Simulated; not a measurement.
# CsCdN3O6: turned molecular ions, part 3 of 3

The task, for CsCdN3O6: see how much the orientation of its molecular ions matters.

DFT PBE+D3(BJ), scalar-relativistic, plane waves, PAW.

### Step 6. The relaxation

Contents of input.yaml:

```yaml
crystal:
  lattice:
    - [3.9045196281, 2.2360237712, 3.1786099024]
    - [-3.9079627513, 2.2386781256, 3.1809697603]
    - [0.0005771767, -4.4968538061, 3.1955862838]
  atoms:
    - { symbol: Cs, position: [0.5539693886, 0.5537234239, 0.5504192226] }
    - { symbol: Cd, position: [0.02028475, 0.0206322098, 0.0821492045] }
    - { symbol: "N", position: [0.0409593604, 0.0699315337, 0.6298081266] }
    - { symbol: "N", position: [0.4727862505, 0.040338781, 0.0334098522] }
    - { symbol: "N", position: [0.0703805793, 0.4736887606, 0.0635892363] }
    - { symbol: O, position: [-0.1455444983, 0.0667173285, 0.4973942199] }
    - { symbol: O, position: [0.6031720048, 0.8528444287, 0.0384251983] }
    - { symbol: O, position: [0.0663569386, 0.5827225126, 0.8652904761] }
    - { symbol: O, position: [0.2404747694, 0.0672590091, 0.5228427234] }
    - { symbol: O, position: [0.5821512582, 0.2386801147, 0.0367084294] }
    - { symbol: O, position: [0.0659091989, 0.6043618978, 0.2508633109] }
basis:
  ecutwfc: 420
kpoints:
  mp_grid: { grid: [4, 4, 4] }
hamiltonian:
  xc: pbe
  dispersion: d3bj
scf:
  occupations: { method: gaussian, width: 0.02 }
output:
  forces: true
  stress: true
  eigenvalues: true
relax:
  adjacent_minimum: "off"
  f_tol: 0.04
  max_steps: 70
  cell: { stress_tol: 0.2 }
```

On the command line:

```bash
$ dft run input.yaml --threads 2 --pin off --max-ram 5120MiB --backend cpu --events-out ev --progress --plain --runs-dir out
```

Output:

```text
Warning: RAYON_NUM_THREADS=2 ignored (pool sized by the plan → 2); use --threads N
Engine: dft, x86_64-unknown-linux-gnu
Pseudopotentials: kind: paw
Pseudopotential: Cs, paw, valence charge 9, recommended cutoff 420 eV (normal), Cs.paw
Pseudopotential: Cd, paw, valence charge 20, recommended cutoff 420 eV (normal), Cd.paw
Pseudopotential: N, paw, valence charge 5, recommended cutoff 420 eV (normal), N.paw
Pseudopotential: O, paw, valence charge 6, recommended cutoff 420 eV (normal), O.paw
Functional definition: PBE
  parameter kappa = 0.804
  parameter beta = 0.06672455060314922
  exchange = pbe_x(kappa = kappa, mu = beta*pi^2/3)
  correlation = pbe_c(beta = beta)
Crystal: 11 atoms, lattice volume = 167.568 Å³
Basis set: ecut = 420 eV, 3259 PW (Γ), exchange–correlation on 80×80×80 points (8 copies of the dense FFT grid, shifted against one another)
Bands: 51, of which v1, the nominal top of the filled ones, is band 40 counted from 1 (39 counted from 0)
Symmetry: 1 space group operations
Space group: P1 (ITA 1), of the structure as read, at distance tolerance 5.5e-5 Å
k-points: 36 of 64 (time reversal used)
Non-local potential: Cs, projectors of the file, l = 0: 3, l = 1: 2, l = 2: 2, l = 3: 2
Non-local potential: Cd, projectors of the file, l = 0: 3, l = 1: 2, l = 2: 2, l = 3: 1
Non-local potential: N, projectors of the file, l = 0: 2, l = 1: 2, l = 2: 1
Non-local potential: O, projectors of the file, l = 0: 2, l = 1: 2, l = 2: 1
PAW form: soft (Blöchl's): semilocal exchange-correlation on the pseudo side does not see the compensation charge
PAW one-centre angular grid: Cs, 194 points (default); XC on 64 Gauss nodes
PAW one-centre angular grid: Cd, 590 points (default); XC on 64 Gauss nodes
PAW one-centre angular grid: N, 110 points (default); XC on 64 Gauss nodes
PAW one-centre angular grid: O, 110 points (default); XC on 64 Gauss nodes
Initial density: superposition of atomic densities (neutral atoms: chi_scale 0, normalization atom), corrected by the library's trained network
Initial wavefunctions: pseudopotential atomic-orbital guess
Functional: x = pbe(κ = 0.804, μ = 0.2195149727645171), c = pbe(β = 0.06672455060314922)
SCF iter   1: F=—  HF=-18475.574191 eV  |F-HF|=—  |Δ(HF+E_count)|=         —  Δρ=2.09e-3  dr2=4.84e-3  ethr=1.77e-3  ⟨swp⟩=7.6  Hψ=8222  notcnv=0  defer=2
preconditioner: auto → Resta (q_TF=auto, 2.412 Å⁻¹)  ε∞=3.7  [insulator: Δε(μ)=2.389 eV  Ē_g=14.833 eV  σ=0.020 eV  W_gap=1.00  n_scr=32 (ndim 8)  ℏωp=24.3 eV  f_vac=0.097  D(μ)=0.00/eV (n_scr^D=0)  ε∞_Penn≈3.7]
SCF iter   2: F=—  HF=-18475.576616 eV  |F-HF|=—  |Δ(HF+E_count)|=   2.42e-3  Δρ=1.08e-3  dr2=1.56e-3  ethr=6.05e-6  ⟨swp⟩=2.0  Hψ=3380  notcnv=0  defer=252
SCF iter   3: F=—  HF=-18475.577930 eV  |F-HF|=—  |Δ(HF+E_count)|=   1.31e-3  Δρ=8.67e-4  dr2=1.26e-3  ethr=1.94e-6  ⟨swp⟩=2.0  Hψ=3002  notcnv=0  defer=252
SCF iter   4: F=—  HF=-18475.577735 eV  |F-HF|=—  |Δ(HF+E_count)|=   1.95e-4  Δρ=2.11e-4  dr2=9.38e-5  ethr=1.58e-6  ⟨swp⟩=2.7  Hψ=2817  notcnv=0  defer=252
SCF iter   5: F=—  HF=-18475.577777 eV  |F-HF|=—  |Δ(HF+E_count)|=   4.21e-5  Δρ=1.04e-4  dr2=1.97e-5  ethr=1.17e-7  ⟨swp⟩=2.1  Hψ=2606  notcnv=0  defer=252
SCF iter   6: F=—  HF=-18475.577773 eV  |F-HF|=—  |Δ(HF+E_count)|=   3.76e-6  Δρ=4.39e-5  dr2=2.69e-6  ethr=2.47e-8  ⟨swp⟩=2.0  Hψ=2864  notcnv=0  defer=252
SCF iter   7: F=—  HF=-18475.577774 eV  |F-HF|=—  |Δ(HF+E_count)|=   9.48e-7  Δρ=2.58e-5  dr2=9.43e-7  ethr=3.36e-9  ⟨swp⟩=2.0  Hψ=2880  notcnv=0  defer=252
SCF iter   8: F=-18475.577774 eV  HF=-18475.577774 eV  |F-HF|=4.38e-8  |Δ(HF+E_count)|=   6.00e-8  Δρ=4.39e-6  dr2=2.34e-8  ethr=1.25e-10  ⟨swp⟩=10.5  Hψ=9745  notcnv=0
SCF 1 converged in 8 iterations: F = -18475.577774 eV  dr2 = 2.34e-8
relax step   1: F+E_penalty+E_count = -18475.57777412 eV  Δ(F+E_penalty+E_count) = +0.000e0 eV  max|allowed force component| = 3.941e-2 eV/Å  Δτ_max = 0.0000 Å  P = +0.014 GPa  Ω = 167.568 Å³  (8 SCF iters, dr2 threshold 1.00e-7 eV, accepted)
Initial density: handed on by an earlier stage of this run
Initial wavefunctions: pseudopotential atomic-orbital guess (no wavefunctions were taken with the density)
iter 1 solved again at ethr=5.96e-8 eV; its pass at ethr=3.10e-3 eV (dr2=4.77e-5 eV) is discarded
SCF iter   1: F=—  HF=-18475.577729 eV  |F-HF|=—  |Δ(HF+E_count)|=         —  Δρ=5.11e-6  dr2=2.72e-8  ethr=5.96e-8  ⟨swp⟩=3.9  Hψ=13650  notcnv=0
preconditioner: auto → Resta (q_TF=auto, 2.412 Å⁻¹)  ε∞=3.7  [insulator: Δε(μ)=2.397 eV  Ē_g=14.850 eV  σ=0.020 eV  W_gap=1.00  n_scr=32 (ndim 8)  ℏωp=24.3 eV  f_vac=0.095  D(μ)=0.00/eV (n_scr^D=0)  ε∞_Penn≈3.7]
SCF iter   2: F=—  HF=-18475.577774 eV  |F-HF|=—  |Δ(HF+E_count)|=   4.46e-5  Δρ=3.69e-6  dr2=1.76e-8  ethr=3.40e-11  ⟨swp⟩=3.0  Hψ=4216  notcnv=0
SCF iter   3: F=—  HF=-18475.577774 eV  |F-HF|=—  |Δ(HF+E_count)|=   1.48e-8  Δρ=2.33e-6  dr2=7.92e-9  ethr=2.20e-11  ⟨swp⟩=2.0  Hψ=2774  notcnv=0
SCF iter   4: F=-18475.577774 eV  HF=-18475.577774 eV  |F-HF|=5.57e-10  |Δ(HF+E_count)|=   8.35e-9  Δρ=6.01e-7  dr2=4.21e-10  ethr=2.20e-12  ⟨swp⟩=4.6  Hψ=8092  notcnv=0
SCF 2 converged in 4 iterations: F = -18475.577774 eV  dr2 = 4.21e-10
relax step   2: F+E_penalty+E_count = -18475.57777413 eV  Δ(F+E_penalty+E_count) = -6.406e-9 eV  max|allowed force component| = 3.936e-2 eV/Å  Δτ_max = 0.0000 Å  P = +0.014 GPa  Ω = 167.568 Å³  stress off target by 9.55e-2 GPa  SCF on the basis re-selected at this cell (its energy is not comparable with the rows above)  (4 SCF iters)
basis re-selected at this cell: Δ(F+E_penalty+E_count) = -6.406e-9 eV, ΔP = -0.000 GPa vs the last step (what re-selecting the basis moved, of the pressure what is left beyond the Pulay correction that the steps carried, after the strain that the cell walked since its last selection, with what the two solves' SCF thresholds leave and, on support functions, any second-order correction that the steps lacked; it is no measure of the basis error at this ecutwfc). This SCF's stress stands 9.55e-2 GPa from its target on what of the cell is left free (relax.cell.stress_tol is 2.00e-1 GPa) and its largest allowed force component is 3.94e-2 eV/Å (relax.f_tol is 4.00e-2 eV/Å): within both
SCF converged after 4 iterations
Free energy (F): -18475.577774 eV
Harris-Foulkes:  -18475.577774 eV  (|F-HF|=5.57e-10)
Internal energy: -18475.577774 eV  (E = F + TS)
E sigma→0 (E₀):  -18475.577774 eV
Fermi energy:    5.648172 eV
--- Per-component energies (eV) ---
  E_band       = -848.347618
  E_kinetic    = 2077.625717
  E_local      = -8465.102951  (includes V_loc(G=0)·N_el)
  E_nonlocal   = 494.075566
  E_hartree    = 3503.346847
  E_xc         = -964.171518
  E_vxc        = -1128.417577  (∫ρ·V_xc dr)
  E_paw        = -10479.662533  (= ΣΔE_a)
  E_vpaw       = -833.237148  (= ΣTr[D̂ρ^β])
  E_aug_tail   = 0.014772  (compensation charges beyond the density's cutoff)
  E_ewald      = -4640.445022
  E_disp       = -1.258653  (pairwise vdW)
  E_smearing   = -0.000000  (= −TS)
  E_closure    = 0.000000  (closes the sum)
  Σ components = -18475.577774   (vs F -18475.577774, Δ=0.00e0)
--- Forces (eV/Å), atoms counted from 1 ---
  atom   1  Cs    -0.00088808     0.01638059     0.00503849
  atom   2  Cd    -0.00089261    -0.02904120    -0.00936345
  atom   3  N      0.01485240     0.03255706     0.01483793
  atom   4  N     -0.01806383    -0.00559307     0.03936100
  atom   5  N     -0.02657160     0.03565919    -0.02836454
  atom   6  O     -0.00186973    -0.00846356    -0.01805786
  atom   7  O      0.03148253     0.00849978    -0.00547224
  atom   8  O      0.02381367    -0.01707179     0.00213700
  atom   9  O     -0.00774382    -0.02339247    -0.00713430
  atom  10  O     -0.00354782     0.00182292    -0.02247045
  atom  11  O     -0.01057423    -0.01135192     0.02948581
  max |Σ_I F_I| component: 5.53e-6 eV/Å
--- Stress (GPa, compression-positive) ---
        0.062310       0.001652       0.006635
        0.001654      -0.079727      -0.049320
        0.006635      -0.049318       0.059147
  P = ⅓ Tr σ = 0.0139 GPa (0.139 kbar)
--- Band table (eV; the first three rows and the last of 36) ---
  k-point 0: bands = ["-96.4260", "-57.5223", "-57.5206", "-57.4985", "-20.2680", "-20.1496", "-20.1438", "-15.7290", "-15.7143", "-15.7085", "-15.2081", "-5.9571", "-5.9563", "-5.9195", "-3.1430", "-3.1390", "-3.0923", "-2.8544", "-2.8499", "-2.8427", "-2.5262", "-2.5215", "-2.4449", "-2.1561", "-2.1459", "-1.9080", "-1.8238", "-1.8165", "-1.5166", "-1.4933", "-1.4923", "1.4029", "1.8547", "1.9470", "1.9534", "3.0513", "3.0948", "3.0999", "4.4464", "4.4498", "7.0337", "7.0350", "7.0946", "9.2714", "10.8458", "11.3318", "11.3396", "12.6117", "12.6382", "12.8741", "13.1065"]
  k-point 1: bands = ["-96.4260", "-57.5223", "-57.5206", "-57.4985", "-20.2514", "-20.1585", "-20.1471", "-15.7415", "-15.7212", "-15.7143", "-15.1889", "-6.0523", "-5.9671", "-5.8528", "-3.2996", "-3.1416", "-3.0467", "-3.0065", "-2.8623", "-2.7304", "-2.5573", "-2.4609", "-2.3241", "-2.1632", "-2.0388", "-1.9193", "-1.9077", "-1.7129", "-1.6529", "-1.5336", "-1.4019", "1.7646", "1.8767", "2.0354", "2.0752", "2.9395", "3.0587", "3.0691", "4.0708", "4.4452", "6.9396", "6.9962", "7.0453", "9.0820", "11.0873", "11.5975", "11.7244", "12.2420", "12.5705", "12.8478", "13.0494"]
  k-point 2: bands = ["-96.4260", "-57.5223", "-57.5206", "-57.4985", "-20.2269", "-20.1795", "-20.1464", "-15.7629", "-15.7209", "-15.7166", "-15.1714", "-6.1209", "-5.9892", "-5.7966", "-3.4150", "-3.2340", "-3.0901", "-2.9732", "-2.8275", "-2.6633", "-2.4823", "-2.2749", "-2.2358", "-2.2100", "-2.1019", "-2.0551", "-1.9164", "-1.8097", "-1.6193", "-1.5593", "-1.2960", "1.8830", "2.1290", "2.2003", "2.3976", "2.8117", "3.0109", "3.0527", "3.4547", "4.4409", "6.8552", "6.9538", "6.9912", "8.9209", "11.1977", "11.8995", "11.9687", "12.3483", "12.8110", "13.0017", "13.0054"]
  k-point 35: bands = ["-96.4260", "-57.5224", "-57.5206", "-57.4985", "-20.1867", "-20.1761", "-20.1716", "-15.7417", "-15.7347", "-15.7320", "-15.2063", "-6.3403", "-5.7896", "-5.7848", "-3.4370", "-3.4333", "-3.3995", "-3.0818", "-3.0767", "-2.7391", "-2.3715", "-2.3018", "-2.2994", "-2.1955", "-2.1899", "-2.1602", "-1.5307", "-1.5027", "-1.5015", "-0.8379", "-0.8325", "1.4954", "2.1400", "2.1437", "2.4877", "2.6671", "2.6802", "3.6307", "3.6400", "3.7658", "6.8583", "7.0081", "7.0116", "7.9350", "11.6008", "11.6200", "11.7922", "13.3541", "13.3625", "13.5717", "13.5967"]
--- Relaxed structure (1 steps of the walk, 1 accepted, 1 SCFs on fresh bases) ---
  F+E_penalty+E_count = -18475.57777413 eV   max|allowed force component| = 3.936e-2 eV/Å   (the final SCF, on the basis selected at the relaxed cell)
  cell:  # Å, volume = 167.5675 Å³
    - [3.9045196281, 2.2360237712, 3.1786099024]
    - [-3.9079627513, 2.2386781256, 3.1809697603]
    - [0.0005771767, -4.4968538061, 3.1955862838]
  atoms:
    - { symbol: Cs, position: [0.5539693886, 0.5537234239, 0.5504192226] }
    - { symbol: Cd, position: [0.020284750000000008, 0.020632209800000006, 0.08214920450000002] }
    - { symbol: N, position: [0.040959360400000006, 0.06993153369999999, 0.6298081266] }
    - { symbol: N, position: [0.4727862505, 0.040338781000000046, 0.033409852200000006] }
    - { symbol: N, position: [0.07038057930000002, 0.4736887606, 0.06358923630000002] }
    - { symbol: O, position: [-0.14554449830000005, 0.06671732849999995, 0.4973942199000001] }
    - { symbol: O, position: [0.6031720048000002, 0.8528444287000001, 0.038425198300000074] }
    - { symbol: O, position: [0.06635693860000003, 0.5827225126, 0.8652904761000001] }
    - { symbol: O, position: [0.24047476940000007, 0.06725900910000002, 0.5228427234000002] }
    - { symbol: O, position: [0.5821512582000001, 0.23868011470000006, 0.03670842939999999] }
    - { symbol: O, position: [0.0659091989, 0.6043618978, 0.2508633109] }
```

Wall time 24 s (2 threads of Intel Xeon 6975P-C (Granite Rapids), shared host); peak memory 0.59 GiB.

The steps of the relaxation:

```csv
step,energy from step 1 (eV/cell),largest force component (eV/Å),pressure (GPa),volume (Å³)
1,0.0000,0.0394,0.01,167.57
2,0.0000,0.0394,0.01,167.57
```

Step 1 is the start. Step 2 repeats the geometry before on a plane-wave basis chosen anew for that cell, so the energy can jump there without any move; the table keeps such jumps.

| input's cell | before | after | change |
| --- | --- | --- | --- |
| a (Å) | 5.509 | 5.509 | +0.0 % |
| b (Å) | 5.514 | 5.514 | -0.0 % |
| c (Å) | 5.517 | 5.517 | +0.0 % |
| volume (Å³/atom) | 15.23 | 15.23 | +0.0 % |

### Step 7. Comparison

```csv
case,formula,energy (eV/cell),energy over the first cell (meV/atom),ΔV (%),Δ of the computed cell's vectors (%),space group,gap (eV)
one molecular ion turned at random,CsCdN3O6,-18475.5778,0.1,+0.1,0.0 0.0 +0.1,P1,2.40
```

### Step 8. Results

The summary covers parts 1 to 3.

```
                          quantity                                     value
one molecular ion turned at random  0.1 meV/atom, volume +0.1 %, gap 2.40 eV
```

**Reading.** The relaxation comes back to the first cell's energy and volume, so the ions turned back to an equivalent place.
